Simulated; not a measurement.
## Molecular dynamics of Na$_{5}$WNO$_{4}$

Input file:

```yaml
accuracy: low
crystal:
  lattice:
    - [5.0116978657, -2.9323121671, 0.0]
    - [5.0116978657, 2.9323121671, 0.0]
    - [0.0, 0.0, 10.8040157654]
  atoms:
    - { symbol: Na, position: [0.15470792, 0.46263233, 0.78104307] }
    - { symbol: Na, position: [0.26698793, 0.18053796, 0.00294672] }
    - { symbol: Na, position: [0.76693709, 0.83820852, 0.52408873] }
    - { symbol: Na, position: [0.4886909, 0.18863356, 0.28769391] }
    - { symbol: Na, position: [0.57795274, 0.40681549, 0.04383597] }
    - { symbol: Na, position: [0.44344122, 0.58356515, 0.50092811] }
    - { symbol: Na, position: [0.43918305, 0.87775011, 0.77569261] }
    - { symbol: Na, position: [0.18066847, 0.16831278, 0.52579074] }
    - { symbol: Na, position: [0.80306858, 0.78956124, 0.00138707] }
    - { symbol: Na, position: [0.81142691, 0.58177267, 0.26496548] }
    - { symbol: W, position: [0.78052243, 0.24316103, 0.73531681] }
    - { symbol: W, position: [0.22339685, 0.8024119, 0.23875282] }
    - { symbol: "N", position: [0.92393865, 0.10128006, 0.22019339] }
    - { symbol: "N", position: [0.07693482, 0.91734084, 0.70936414] }
    - { symbol: O, position: [0.53444993, 0.22661044, 0.62332407] }
    - { symbol: O, position: [0.49552347, 0.80807903, 0.13751402] }
    - { symbol: O, position: [0.55643636, 0.15702154, 0.85581583] }
    - { symbol: O, position: [0.19825474, 0.55029829, 0.12811331] }
    - { symbol: O, position: [0.78840107, 0.47300139, 0.61796297] }
    - { symbol: O, position: [0.84085971, 0.40114302, 0.8805435] }
    - { symbol: O, position: [0.16286665, 0.60433595, 0.35790297] }
    - { symbol: O, position: [0.46015744, 0.84623224, 0.37685133] }
basis:
  ecutwfc: 420.0
kpoints:
  mp_grid: { grid: [2, 2, 1] }
hamiltonian:
  xc: pbe
  dispersion: d3bj
scf:
  occupations: { method: fermi_dirac, width: 0.05 }
  lower_state_search: "off"
md:
  timestep: 1
  n_steps: 140
  ensemble: nvt_langevin
  temperature: 1950.0
  initial_velocities: maxwell_boltzmann
  seed: 700384
  friction: 0.01
```

Launched with:

```bash
$ dft run input.yaml --threads 1 --pin off --max-ram 3072MiB --backend cpu --events-out ev --progress --plain --runs-dir out
```

It goes on from the last frame of an earlier run, with new velocities.

Output, in part (step lines):

```
md step     0: t =     0.00 fs  T =  1861.4 K  F+E_penalty+E_count = -40957.81181193 eV  E_kin = 5.293197 eV  (11 SCF iters)
[... lines left out ...]
```

The steps, from the saved trajectory:

```tsv
time (fs)	T (K)	potential energy less start (eV)
0.0	1861	0.000
4.0	1990	0.186
8.0	1848	0.745
12.0	1508	1.347
16.0	1502	1.808
20.0	1528	1.984
24.0	1489	2.141
28.0	1497	2.388
32.0	1421	2.752
36.0	1481	3.190
40.0	1446	3.569
44.0	1717	3.431
48.0	1942	3.087
52.0	1934	2.882
56.0	1768	3.086
60.0	1680	3.423
64.0	1476	3.687
68.0	1598	3.798
72.0	1449	3.614
76.0	1714	3.190
80.0	1944	2.854
84.0	2047	2.662
88.0	2098	2.926
92.0	1868	3.863
96.0	1526	4.693
100.0	1647	4.524
104.0	1906	3.584
108.0	2293	2.851
112.0	2314	2.626
116.0	2070	2.685
120.0	2027	2.606
124.0	2275	2.629
128.0	2179	2.782
132.0	2008	3.155
136.0	1901	3.665
140.0	1831	4.083
```

The run went to its last step. A run of 0.14 ps of so small a system gives no equilibrium averages. Limits of this set-up: coarse k mesh, low accuracy level.

Mean squared displacements from the first frame to the last, about the centre of mass: Na 0.28 Å², W 0.01 Å², N 0.11 Å², O 0.19 Å².

Last frame:

```xyz
22
Lattice="5.0117 -2.9323 0.0000 5.0117 2.9323 0.0000 0.0000 0.0000 10.8040" Properties=species:S:1:pos:R:3
Na 3.069 1.167 8.539
Na 1.520 0.235 -0.087
Na 8.470 -0.251 5.745
Na 2.947 -0.872 2.866
Na 4.929 -0.415 0.812
Na 5.310 0.612 5.542
Na 6.903 1.580 8.561
Na 1.339 0.398 5.846
Na 8.285 -0.122 0.554
Na 6.487 -0.764 3.449
W 4.950 -1.408 8.130
W 5.086 1.862 2.603
N 4.672 -2.194 2.637
N 5.115 2.617 7.769
O 3.372 -0.717 7.191
O 6.475 1.078 1.096
O 3.880 -1.482 9.729
O 3.906 0.876 1.443
O 6.087 -0.838 6.746
O 6.308 -0.741 9.415
O 3.716 1.353 4.047
O 6.406 1.480 3.986
```

Time of the run: 17 min on 1 thread of Arm Neoverse V1, on a shared host, peak memory 0.66 GiB.
